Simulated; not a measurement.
# NaNb2Os: what a guessed cell relaxes into

The task: take a trial cell of NaNb2Os to zero force and stress.

Program: an electronic-structure code. Level of theory: DFT PBE, scalar-relativistic, plane waves, PAW. These are calculated values, not measurements.

## 1. The starting structure

It takes space group P4/mmm (No. 123, tetragonal). Conventional cell: a = 2.882 Å, b = 2.882 Å, c = 7.983 Å, α = 90.00°, β = 90.00°, γ = 90.00°. Na (site symmetry 4/mmm) is surrounded by 8 Nb at 2.82 Å and 4 Na at 2.88 Å. Nb (site symmetry 4mm) has 4 Na at 2.82 Å and 4 Nb at 2.88 Å and 4 Os at 2.89 Å as nearest neighbours. Os (site symmetry 4/mmm) is surrounded by 4 Os at 2.88 Å and 8 Nb at 2.89 Å.

As a file:

```xyz
4
Lattice="2.8817 0.0000 0.0000 0.0000 2.8817 0.0000 0.0000 0.0000 7.9833" Properties=species:S:1:pos:R:3 pbc="T T T"
Na    0.0000    0.0000    3.9916
Nb    1.4409    1.4409    5.9402
Nb    1.4409    1.4409    2.0431
Os    0.0000    0.0000    0.0000
```

Recipe of the guess: species swapped into a database cell of Fe2PtRh (P4/mmm, No. 123), with Nb on the Fe sites, Na on the Rh sites and Os on the Pt sites. Its size is a rough estimate.

## 2. The guess as it stands, on a coarse mesh

Contents of input.yaml:

```yaml
crystal:
  lattice:
    - [2.88173305, 0.0, 0.0]
    - [0.0, 2.88173305, 0.0]
    - [0.0, 0.0, 7.9832872]
  atoms:
    - { symbol: Na, position: [0.0, 0.0, 0.5] }
    - { symbol: Nb, position: [0.5, 0.5, 0.74408102] }
    - { symbol: Nb, position: [0.5, 0.5, 0.25591898] }
    - { symbol: Os, position: [0.0, 0.0, 0.0] }
basis:
  ecutwfc: 420
kpoints:
  mp_grid: { grid: [6, 6, 2] }
hamiltonian:
  xc: pbe
scf:
  occupations: { method: gaussian, width: 0.1 }
  lower_state_search: "off"
output:
  forces: true
  stress: true
  eigenvalues: true
```

On the command line:

```sh
dft run input.yaml --threads 1 --pin off --max-ram 2048MiB --backend cpu --events-out ev --progress --plain --runs-dir out
```

The log of the run (excerpt; [...] marks lines left out):

```text
[...]
SCF converged after 8 iterations
Free energy (F): -21971.996353 eV
[...]
E sigma→0 (E₀):  -21971.980917 eV
Entropy (-TS):   -0.030871 eV (-7.718 meV/atom)
Fermi energy:    16.836697 eV
[...]
--- Forces (eV/Å), atoms counted from 1 ---
  atom   1  Na    -0.00000000    -0.00000000     0.00000000
  atom   2  Nb     0.00000000     0.00000000     3.46303546
  atom   3  Nb     0.00000000     0.00000000    -3.46303546
  atom   4  Os    -0.00000000    -0.00000000     0.00000000
[...]
--- Stress (GPa, compression-positive) ---
        5.032031       0.000000       0.000000
        0.000000       5.032031       0.000000
        0.000000       0.000000       4.115723
  P = ⅓ Tr σ = 4.7266 GPa (47.266 kbar)
--- Band table (eV; the first three rows and the last of 20) ---
[...]
```

Run time: 2.6 s. Hardware: 1 thread of Arm Neoverse V1, shared host; peak memory 0.34 GiB.

The probe gives pressure 4.7 GPa, largest force 3.46 eV/Å, gap on this mesh none (metal). A guess like this is first relaxed loosely on the coarse mesh.

## 3. Rough relaxation on the coarse mesh

Edit input.yaml of step 2 so:

```diff
@@ -23 +23,6 @@
   eigenvalues: true
+relax:
+  adjacent_minimum: "off"
+  f_tol: 0.04
+  max_steps: 70
+  cell: { stress_tol: 0.4 }
```

On the command line:

```sh
dft run input.yaml --threads 1 --pin off --max-ram 2048MiB --backend cpu --events-out ev --progress --plain --runs-dir out
```

The log of the run:

```text
Warning: RAYON_NUM_THREADS=1 ignored (pool sized by the plan → 1); use --threads N
Engine: dft, aarch64-unknown-linux-gnu
Pseudopotentials: kind: paw
Pseudopotential: Na, paw, valence charge 9, recommended cutoff 420 eV (normal), Na.paw
Pseudopotential: Nb, paw, valence charge 13, recommended cutoff 420 eV (normal), Nb.paw
Pseudopotential: Os, paw, valence charge 16, recommended cutoff 420 eV (normal), Os.paw
Functional definition: PBE
  parameter kappa = 0.804
  parameter beta = 0.06672455060314922
  exchange = pbe_x(kappa = kappa, mu = beta*pi^2/3)
  correlation = pbe_c(beta = beta)
Crystal: 4 atoms, lattice volume = 66.296 Å³
Basis set: ecut = 420 eV, 1279 PW (Γ), exchange–correlation on 40×40×108 points (8 copies of the dense FFT grid, shifted against one another)
Bands: 31, of which v1, the nominal top of the filled ones, is band 26 counted from 1 (25 counted from 0)
Symmetry: 16 space group operations
Space group: P4/mmm (ITA 123), of the structure as read, at distance tolerance 4.0e-5 Å
k-points: 20 of 72
Non-local potential: Na, projectors of the file, l = 0: 3, l = 1: 2, l = 2: 1
Non-local potential: Nb, projectors of the file, l = 0: 3, l = 1: 2, l = 2: 2, l = 3: 1
Non-local potential: Os, projectors of the file, l = 0: 3, l = 1: 2, l = 2: 2, l = 3: 1
PAW form: soft (Blöchl's): semilocal exchange-correlation on the pseudo side does not see the compensation charge
PAW one-centre angular grid: Na, 110 points (default); XC on 64 Gauss nodes
PAW one-centre angular grid: Nb, 590 points (default); XC on 64 Gauss nodes
PAW one-centre angular grid: Os, 590 points (default); XC on 64 Gauss nodes
Initial density: superposition of atomic densities (neutral atoms: chi_scale 0, normalization atom), corrected by the library's trained network
Initial wavefunctions: pseudopotential atomic-orbital guess
Functional: x = pbe(κ = 0.804, μ = 0.2195149727645171), c = pbe(β = 0.06672455060314922)
SCF iter   1: F=—  HF=-21972.094726 eV  |F-HF|=—  |Δ(HF+E_count)|=         —  Δρ=1.93e-2  dr2=1.48e0  ethr=1.77e-3  ⟨swp⟩=5.0  Hψ=2102  notcnv=0
preconditioner: auto → Kerker (q_TF=auto, 2.612 Å⁻¹)  [metal: Δε(μ)=0.027 eV  Ē_g=3.943 eV  σ=0.100 eV  W_gap=0.15  n_scr=18 (ndim 8)  ℏωp=19.9 eV  f_vac=0.000  D(μ)=6.53/eV (n_scr^D=74)]
SCF iter   2: F=—  HF=-21972.036261 eV  |F-HF|=—  |Δ(HF+E_count)|=   5.85e-2  Δρ=1.01e-2  dr2=4.69e-1  ethr=1.77e-3  ⟨swp⟩=1.0  Hψ=780  notcnv=0
SCF iter   3: F=—  HF=-21971.998699 eV  |F-HF|=—  |Δ(HF+E_count)|=   3.76e-2  Δρ=2.35e-3  dr2=2.48e-2  ethr=9.20e-4  ⟨swp⟩=1.9  Hψ=695  notcnv=0
SCF iter   4: F=—  HF=-21971.996549 eV  |F-HF|=—  |Δ(HF+E_count)|=   2.15e-3  Δρ=1.01e-3  dr2=7.61e-4  ethr=4.86e-5  ⟨swp⟩=1.6  Hψ=714  notcnv=0  defer=4
SCF iter   5: F=—  HF=-21971.996377 eV  |F-HF|=—  |Δ(HF+E_count)|=   1.71e-4  Δρ=3.07e-4  dr2=1.07e-4  ethr=1.49e-6  ⟨swp⟩=1.9  Hψ=909  notcnv=0  defer=4
SCF iter   6: F=—  HF=-21971.996355 eV  |F-HF|=—  |Δ(HF+E_count)|=   2.30e-5  Δρ=1.21e-4  dr2=1.13e-5  ethr=2.09e-7  ⟨swp⟩=2.0  Hψ=1020  notcnv=0  defer=4
SCF iter   7: F=—  HF=-21971.996353 eV  |F-HF|=—  |Δ(HF+E_count)|=   1.75e-6  Δρ=2.85e-5  dr2=1.35e-6  ethr=2.21e-8  ⟨swp⟩=2.0  Hψ=874  notcnv=0  defer=11
SCF iter   8: F=-21971.996353 eV  HF=-21971.996353 eV  |F-HF|=5.41e-9  |Δ(HF+E_count)|=   7.12e-8  Δρ=4.63e-6  dr2=1.34e-8  ethr=1.96e-10  ⟨swp⟩=4.9  Hψ=2430  notcnv=0
SCF 1 converged in 8 iterations: F = -21971.996353 eV  dr2 = 1.34e-8
relax step   1: F+E_penalty+E_count = -21971.99635268 eV  Δ(F+E_penalty+E_count) = +0.000e0 eV  max|allowed force component| = 3.463e0 eV/Å  Δτ_max = 0.0000 Å  P = +4.727 GPa  Ω = 66.296 Å³  (8 SCF iters, dr2 threshold 1.00e-7 eV, accepted)
Crystal: 4 atoms, lattice volume = 67.400 Å³
Basis set: ecut = 420 eV, 1311 PW (Γ), exchange–correlation on 40×40×108 points (8 copies of the dense FFT grid, shifted against one another)
Initial density: handed on by an earlier stage of this run
Initial wavefunctions: those handed on with the density
SCF iter   1: F=—  HF=-21973.509603 eV  |F-HF|=—  |Δ(HF+E_count)|=         —  Δρ=3.65e-2  dr2=4.47e0  ethr=3.10e-3  ⟨swp⟩=6.3  Hψ=2134  notcnv=0
preconditioner: auto → Kerker (q_TF=auto, 2.604 Å⁻¹)  [metal: Δε(μ)=0.072 eV  Ē_g=4.334 eV  σ=0.100 eV  W_gap=0.39  n_scr=18 (ndim 8)  ℏωp=19.7 eV  f_vac=0.000  D(μ)=3.00/eV (n_scr^D=26)]
SCF iter   2: F=—  HF=-21973.269655 eV  |F-HF|=—  |Δ(HF+E_count)|=   2.40e-1  Δρ=1.76e-2  dr2=1.30e0  ethr=3.10e-3  ⟨swp⟩=1.2  Hψ=785  notcnv=0
preconditioner: auto → Resta (q_TF=auto, 2.604 Å⁻¹)  ε∞=22.7  [insulator: Δε(μ)=0.115 eV  Ē_g=4.234 eV  σ=0.100 eV  W_gap=0.58  n_scr=18 (ndim 8)  ℏωp=19.7 eV  f_vac=0.000  D(μ)=2.56/eV (n_scr^D=18)  ε∞_Penn≈22.7]
SCF iter   3: F=—  HF=-21973.161111 eV  |F-HF|=—  |Δ(HF+E_count)|=   1.09e-1  Δρ=3.45e-3  dr2=6.24e-2  ethr=2.56e-3  ⟨swp⟩=2.0  Hψ=806  notcnv=0  defer=2
SCF iter   4: F=—  HF=-21973.154130 eV  |F-HF|=—  |Δ(HF+E_count)|=   6.98e-3  Δρ=1.08e-3  dr2=1.41e-3  ethr=1.22e-4  ⟨swp⟩=1.2  Hψ=785  notcnv=0  defer=15
SCF iter   5: F=—  HF=-21973.153845 eV  |F-HF|=—  |Δ(HF+E_count)|=   2.85e-4  Δρ=3.23e-4  dr2=1.20e-4  ethr=2.76e-6  ⟨swp⟩=2.0  Hψ=756  notcnv=0  defer=15
SCF iter   6: F=—  HF=-21973.153779 eV  |F-HF|=—  |Δ(HF+E_count)|=   6.63e-5  Δρ=1.54e-4  dr2=9.33e-6  ethr=2.35e-7  ⟨swp⟩=2.0  Hψ=1033  notcnv=0  defer=15
SCF iter   7: F=—  HF=-21973.153774 eV  |F-HF|=—  |Δ(HF+E_count)|=   4.35e-6  Δρ=3.39e-5  dr2=7.80e-7  ethr=1.83e-8  ⟨swp⟩=2.0  Hψ=959  notcnv=0  defer=15
SCF iter   8: F=-21973.153774 eV  HF=-21973.153774 eV  |F-HF|=1.48e-8  |Δ(HF+E_count)|=   1.80e-7  Δρ=9.04e-6  dr2=5.66e-8  ethr=7.84e-10  ⟨swp⟩=7.0  Hψ=2326  notcnv=0
SCF 2 converged in 8 iterations: F = -21973.153774 eV  dr2 = 5.66e-8
relax step   2: F+E_penalty+E_count = -21973.15377410 eV  Δ(F+E_penalty+E_count) = -1.157e0 eV  max|allowed force component| = 1.972e0 eV/Å  Δτ_max = 0.1957 Å  P = +8.115 GPa  Ω = 67.400 Å³  energy of the carried Pulay correction = -2.395e-4 eV  (8 SCF iters, dr2 threshold 4.00e-7 eV, accepted)
Crystal: 4 atoms, lattice volume = 73.117 Å³
Basis set: ecut = 420 eV, 1383 PW (Γ), exchange–correlation on 40×40×108 points (8 copies of the dense FFT grid, shifted against one another)
SCF iter   1: F=—  HF=-21974.174995 eV  |F-HF|=—  |Δ(HF+E_count)|=         —  Δρ=3.27e-2  dr2=3.59e0  ethr=3.10e-3  ⟨swp⟩=5.4  Hψ=2156  notcnv=0
preconditioner: auto → Kerker (q_TF=auto, 2.569 Å⁻¹)  [metal: Δε(μ)=0.048 eV  Ē_g=4.352 eV  σ=0.100 eV  W_gap=0.27  n_scr=18 (ndim 8)  ℏωp=18.9 eV  f_vac=0.000  D(μ)=3.39/eV (n_scr^D=26)]
SCF iter   2: F=—  HF=-21973.966613 eV  |F-HF|=—  |Δ(HF+E_count)|=   2.08e-1  Δρ=1.68e-2  dr2=1.28e0  ethr=3.10e-3  ⟨swp⟩=1.1  Hψ=783  notcnv=0
SCF iter   3: F=—  HF=-21973.858184 eV  |F-HF|=—  |Δ(HF+E_count)|=   1.08e-1  Δρ=3.48e-3  dr2=7.92e-2  ethr=2.52e-3  ⟨swp⟩=2.0  Hψ=806  notcnv=0
SCF iter   4: F=—  HF=-21973.845847 eV  |F-HF|=—  |Δ(HF+E_count)|=   1.23e-2  Δρ=1.42e-3  dr2=5.67e-3  ethr=1.55e-4  ⟨swp⟩=1.2  Hψ=785  notcnv=0  defer=11
SCF iter   5: F=—  HF=-21973.844837 eV  |F-HF|=—  |Δ(HF+E_count)|=   1.01e-3  Δρ=7.03e-4  dr2=6.67e-4  ethr=1.11e-5  ⟨swp⟩=2.0  Hψ=1042  notcnv=0  defer=11
SCF iter   6: F=—  HF=-21973.844603 eV  |F-HF|=—  |Δ(HF+E_count)|=   2.34e-4  Δρ=2.51e-4  dr2=7.91e-5  ethr=1.31e-6  ⟨swp⟩=2.0  Hψ=1029  notcnv=0  defer=11
SCF iter   7: F=—  HF=-21973.844712 eV  |F-HF|=—  |Δ(HF+E_count)|=   1.10e-4  Δρ=7.71e-5  dr2=8.27e-6  ethr=1.55e-7  ⟨swp⟩=2.1  Hψ=790  notcnv=0  defer=11
SCF iter   8: F=-21973.844711 eV  HF=-21973.844711 eV  |F-HF|=1.53e-7  |Δ(HF+E_count)|=   8.60e-7  Δρ=1.84e-5  dr2=3.99e-7  ethr=7.84e-10  ⟨swp⟩=4.9  Hψ=2315  notcnv=0
the search or the solves at the SCF's close seem to have found levels that the self-consistency loop had missed (the run counts 2). By its estimate they hold under 1e-12 electrons; where the run keeps them, the occupations were computed again with them
SCF 3 converged in 8 iterations: F = -21973.844711 eV  dr2 = 3.99e-7
relax step   3: F+E_penalty+E_count = -21973.84471108 eV  Δ(F+E_penalty+E_count) = -6.909e-1 eV  max|allowed force component| = 3.652e-1 eV/Å  Δτ_max = 0.1949 Å  P = +4.730 GPa  Ω = 73.117 Å³  energy of the carried Pulay correction = -1.420e-3 eV  (8 SCF iters, dr2 threshold 4.00e-7 eV, accepted)
[... from here on, the SCF cycles and remarks between the steps are left out ...]
relax step   4: F+E_penalty+E_count = -21974.06492256 eV  Δ(F+E_penalty+E_count) = -2.202e-1 eV  max|allowed force component| = 3.593e-1 eV/Å  Δτ_max = 0.0649 Å  P = +1.328 GPa  Ω = 76.740 Å³  energy of the carried Pulay correction = -2.119e-3 eV  (8 SCF iters, dr2 threshold 4.00e-7 eV, accepted)
relax step   5: F+E_penalty+E_count = -21974.20120886 eV  Δ(F+E_penalty+E_count) = -1.363e-1 eV  max|allowed force component| = 2.853e-1 eV/Å  Δτ_max = 0.0799 Å  P = +3.140 GPa  Ω = 78.560 Å³  energy of the carried Pulay correction = -2.458e-3 eV  (7 SCF iters, dr2 threshold 4.00e-7 eV, accepted)
relax step   6: F+E_penalty+E_count = -21974.24486260 eV  Δ(F+E_penalty+E_count) = -4.365e-2 eV  max|allowed force component| = 7.201e-4 eV/Å  Δτ_max = 0.0167 Å  P = -1.188 GPa  Ω = 81.355 Å³  energy of the carried Pulay correction = -2.961e-3 eV  (7 SCF iters, dr2 threshold 4.00e-7 eV, accepted)
relax step   7: F+E_penalty+E_count = -21974.24902595 eV  Δ(F+E_penalty+E_count) = -4.163e-3 eV  max|allowed force component| = 3.106e-2 eV/Å  Δτ_max = 0.0084 Å  P = -0.289 GPa  Ω = 80.538 Å³  energy of the carried Pulay correction = -2.816e-3 eV  (6 SCF iters, dr2 threshold 4.00e-7 eV, accepted)
relax step   8: F+E_penalty+E_count = -21974.25005304 eV  Δ(F+E_penalty+E_count) = -1.027e-3 eV  max|allowed force component| = 1.995e-3 eV/Å  Δτ_max = 0.0079 Å  P = +0.021 GPa  Ω = 80.060 Å³  energy of the carried Pulay correction = -2.730e-3 eV  (6 SCF iters, dr2 threshold 4.00e-7 eV, accepted)
relax step   9: F+E_penalty+E_count = -21974.27761637 eV  Δ(F+E_penalty+E_count) = -2.756e-2 eV  max|allowed force component| = 4.483e-3 eV/Å  Δτ_max = 0.0000 Å  P = +0.641 GPa  Ω = 80.060 Å³  stress off target by 1.63e0 GPa  SCF on the basis re-selected at this cell (its energy is not comparable with the rows above)  (7 SCF iters)
relax step  10: F+E_penalty+E_count = -21974.28387444 eV  Δ(F+E_penalty+E_count) = -6.258e-3 eV  max|allowed force component| = 2.447e-2 eV/Å  Δτ_max = 0.0088 Å  P = +0.439 GPa  Ω = 80.539 Å³  energy of the carried Pulay correction = -1.037e-4 eV  (6 SCF iters, dr2 threshold 4.00e-7 eV, accepted)
relax step  11: F+E_penalty+E_count = -21974.28430621 eV  Δ(F+E_penalty+E_count) = -4.318e-4 eV  max|allowed force component| = 1.652e-2 eV/Å  Δτ_max = 0.0027 Å  P = -0.084 GPa  Ω = 80.950 Å³  energy of the carried Pulay correction = -1.862e-4 eV  (6 SCF iters, dr2 threshold 4.00e-7 eV, accepted)
Basis set: ecut = 420 eV, 1581 PW (Γ), exchange–correlation on 40×40×144 points (8 copies of the dense FFT grid, shifted against one another)
iter 1 solved again at ethr=2.59e-7 eV; its pass at ethr=3.10e-3 eV (dr2=1.32e-4 eV) is discarded
SCF iter   1: F=—  HF=-21974.284261 eV  |F-HF|=—  |Δ(HF+E_count)|=         —  Δρ=2.32e-4  dr2=1.13e-6  ethr=2.59e-7  ⟨swp⟩=3.0  Hψ=3650  notcnv=0
preconditioner: auto → Kerker (q_TF=auto, 2.526 Å⁻¹)  [metal: Δε(μ)=0.026 eV  Ē_g=4.144 eV  σ=0.100 eV  W_gap=0.14  n_scr=18 (ndim 8)  ℏωp=18.0 eV  f_vac=0.000  D(μ)=4.43/eV (n_scr^D=48)]
SCF iter   2: F=—  HF=-21974.284427 eV  |F-HF|=—  |Δ(HF+E_count)|=   1.66e-4  Δρ=1.18e-4  dr2=3.27e-7  ethr=2.21e-9  ⟨swp⟩=2.2  Hψ=964  notcnv=0
SCF iter   3: F=—  HF=-21974.284487 eV  |F-HF|=—  |Δ(HF+E_count)|=   5.97e-5  Δρ=3.96e-6  dr2=2.00e-8  ethr=6.41e-10  ⟨swp⟩=2.0  Hψ=1048  notcnv=0
SCF iter   4: F=—  HF=-21974.284487 eV  |F-HF|=—  |Δ(HF+E_count)|=   3.66e-8  Δρ=1.25e-6  dr2=3.40e-9  ethr=3.92e-11  ⟨swp⟩=2.0  Hψ=808  notcnv=0
iter 5 did not close the SCF: its close was put off for the readings that it lacked (scf_convergence_deferred on its scf_iter line)
SCF iter   5: F=-21974.284487 eV  HF=-21974.284487 eV  |F-HF|=3.13e-10  |Δ(HF+E_count)|=  1.67e-10  Δρ=3.75e-7  dr2=5.10e-10  ethr=6.67e-12  ⟨swp⟩=1.4  Hψ=630  notcnv=0
SCF iter   6: F=-21974.284487 eV  HF=-21974.284487 eV  |F-HF|=8.73e-11  |Δ(HF+E_count)|=  4.00e-11  Δρ=1.70e-7  dr2=1.12e-10  ethr=1.00e-12  ⟨swp⟩=2.0  Hψ=1808  notcnv=0
SCF 12 converged in 6 iterations: F = -21974.284487 eV  dr2 = 1.12e-10
relax step  12: F+E_penalty+E_count = -21974.28448665 eV  Δ(F+E_penalty+E_count) = -1.804e-4 eV  max|allowed force component| = 1.655e-2 eV/Å  Δτ_max = 0.0000 Å  P = -0.089 GPa  Ω = 80.950 Å³  stress off target by 9.93e-2 GPa  SCF on the basis re-selected at this cell (its energy is not comparable with the rows above)  (6 SCF iters)
basis re-selected at this cell: Δ(F+E_penalty+E_count) = -1.804e-4 eV, ΔP = -0.005 GPa vs the last step (what re-selecting the basis moved, of the pressure what is left beyond the Pulay correction that the steps carried, after the strain that the cell walked since its last selection, with what the two solves' SCF thresholds leave and, on support functions, any second-order correction that the steps lacked; it is no measure of the basis error at this ecutwfc). The dense FFT grid was sized anew with the basis: this SCF ran on 20×20×72 points, the steps before it on 20×20×64, so part of this shift can come from that change (see relax.cell in the input reference). This SCF's stress stands 9.93e-2 GPa from its target on what of the cell is left free (relax.cell.stress_tol is 4.00e-1 GPa) and its largest allowed force component is 1.65e-2 eV/Å (relax.f_tol is 4.00e-2 eV/Å): within both
SCF converged after 6 iterations
Free energy (F): -21974.284487 eV
Harris-Foulkes:  -21974.284487 eV  (|F-HF|=8.73e-11)
Internal energy: -21974.262324 eV  (E = F + TS)
E sigma→0 (E₀):  -21974.273405 eV
Entropy (-TS):   -0.022163 eV (-5.541 meV/atom)
Fermi energy:    13.332061 eV
--- Per-component energies (eV) ---
  E_band       = -650.839767
  E_kinetic    = 1470.515118
  E_local      = -6535.284960  (includes V_loc(G=0)·N_el)
  E_nonlocal   = 354.655704
  E_hartree    = 2641.060435
  E_xc         = -655.324563
  E_vxc        = -758.112178  (∫ρ·V_xc dr)
  E_paw        = -15421.959393  (= ΣΔE_a)
  E_vpaw       = -464.734832  (= ΣTr[D̂ρ^β])
  E_aug_tail   = -0.000070  (compensation charges beyond the density's cutoff)
  E_ewald      = -3827.924595
  E_smearing   = -0.022163  (= −TS)
  E_closure    = -0.000000  (closes the sum)
  Σ components = -21974.284487   (vs F -21974.284487, Δ=0.00e0)
--- Forces (eV/Å), atoms counted from 1 ---
  atom   1  Na    -0.00000000    -0.00000000     0.00000000
  atom   2  Nb     0.00000000     0.00000000     0.01654917
  atom   3  Nb     0.00000000     0.00000000    -0.01654917
  atom   4  Os     0.00000000     0.00000000     0.00000000
  max |Σ_I F_I| component: 1.53e-30 eV/Å
--- Stress (GPa, compression-positive) ---
       -0.083394       0.000000       0.000000
        0.000000      -0.083394       0.000000
        0.000000       0.000000      -0.099258
  P = ⅓ Tr σ = -0.0887 GPa (-0.887 kbar)
--- Band table (eV; the first three rows and the last of 20) ---
  k-point 0: bands = ["-72.4052", "-41.4804", "-41.4780", "-39.1101", "-31.9398", "-31.6954", "-31.6954", "-17.6955", "-17.6023", "-17.0985", "-17.0985", "-17.0904", "-17.0904", "-10.9790", "-10.9790", "-10.9578", "5.9497", "8.2162", "8.3671", "9.1066", "10.3117", "11.1239", "11.9188", "11.9188", "12.4789", "12.5145", "13.7329", "14.9581", "15.2706", "15.2706", "16.9008"]
  k-point 1: bands = ["-72.4052", "-41.4804", "-41.4780", "-39.1101", "-31.9398", "-31.6954", "-31.6954", "-17.6956", "-17.6022", "-17.0985", "-17.0985", "-17.0904", "-17.0904", "-10.9790", "-10.9790", "-10.9578", "5.9742", "8.2415", "8.3672", "8.7953", "10.7878", "11.1231", "11.9188", "11.9188", "12.3617", "12.5158", "13.7329", "14.9738", "15.2718", "15.2718", "15.8033"]
  k-point 2: bands = ["-72.4019", "-41.4565", "-41.4561", "-39.1057", "-31.9355", "-31.7695", "-31.6886", "-17.6615", "-17.5870", "-17.3110", "-17.3064", "-17.0785", "-17.0739", "-11.0316", "-10.9744", "-10.9511", "6.5617", "8.5735", "9.0121", "9.3642", "10.5957", "11.2755", "11.9197", "12.2027", "12.8166", "12.8234", "12.9616", "14.1437", "14.7586", "15.5361", "15.8135"]
  k-point 19: bands = ["-72.3787", "-41.2978", "-41.2945", "-39.0759", "-31.9605", "-31.9605", "-31.8867", "-17.8214", "-17.8214", "-17.7993", "-17.7993", "-17.4991", "-17.4388", "-11.1542", "-11.1542", "-10.9067", "8.3066", "8.4572", "9.0870", "9.0870", "10.2849", "11.8326", "11.8326", "15.0694", "15.0694", "15.1654", "15.3256", "15.7555", "16.4350", "17.6223", "17.6223"]
--- Relaxed structure (10 steps of the walk, 10 accepted, 2 SCFs on fresh bases) ---
  F+E_penalty+E_count = -21974.28448665 eV   max|allowed force component| = 1.655e-2 eV/Å   (the final SCF, on the basis selected at the relaxed cell)
  cell:  # Å, volume = 80.9499 Å³
    - [2.8977544324272073, -8.056362907518846e-34, 0.0]
    - [-8.056362907518846e-34, 2.8977544324272073, 0.0]
    - [0.0, 0.0, 9.640358874207536]
  atoms:
    - { symbol: Na, position: [1.8749607197889577e-33, -7.831916122760893e-35, 0.5] }
    - { symbol: Nb, position: [0.5000000000000001, 0.5000000000000001, 0.8126356045825436] }
    - { symbol: Nb, position: [0.5000000000000001, 0.5000000000000001, 0.18736439541745642] }
    - { symbol: Os, position: [-1.284956371874304e-33, 5.743405156691322e-35, -8.691775367804916e-19] }
```

It took 35 s on 1 thread of Arm Neoverse V1, shared host; peak memory 0.37 GiB.

Relaxation path:

```csv
step,E - E(step 1) (eV/cell),largest force component (eV/Å),pressure (GPa),volume (Å³)
1,0.0000,3.4630,4.73,66.30
2,-1.1574,1.9725,8.11,67.40
3,-1.8484,0.3652,4.73,73.12
4,-2.0686,0.3593,1.33,76.74
5,-2.2049,0.2853,3.14,78.56
6,-2.2485,0.0007,-1.19,81.35
7,-2.2527,0.0311,-0.29,80.54
8,-2.2537,0.0020,0.02,80.06
9,-2.2813,0.0045,0.64,80.06
10,-2.2875,0.0245,0.44,80.54
11,-2.2880,0.0165,-0.08,80.95
12,-2.2881,0.0165,-0.09,80.95
```

Step 1 is the start. Steps 9, 12 each repeat the geometry before them on a plane-wave basis chosen anew, so the energy can jump there without any move.

|  | before | after | change |
| --- | --- | --- | --- |
| a (Å) | 2.882 | 2.898 | +0.6 % |
| b (Å) | 2.882 | 2.898 | +0.6 % |
| c (Å) | 7.983 | 9.640 | +20.8 % |
| volume (Å³/atom) | 16.57 | 20.24 | +22.1 % |
| shortest distance (Å) | 2.819 | 2.731 | -3.1 % |
| space group (0.01 Å) | P4/mmm | P4/mmm | same |

Forces and stress were held to the start's 16 operations: a distortion of lower symmetry was not tested.

(Part 1 of 4 ends here.)
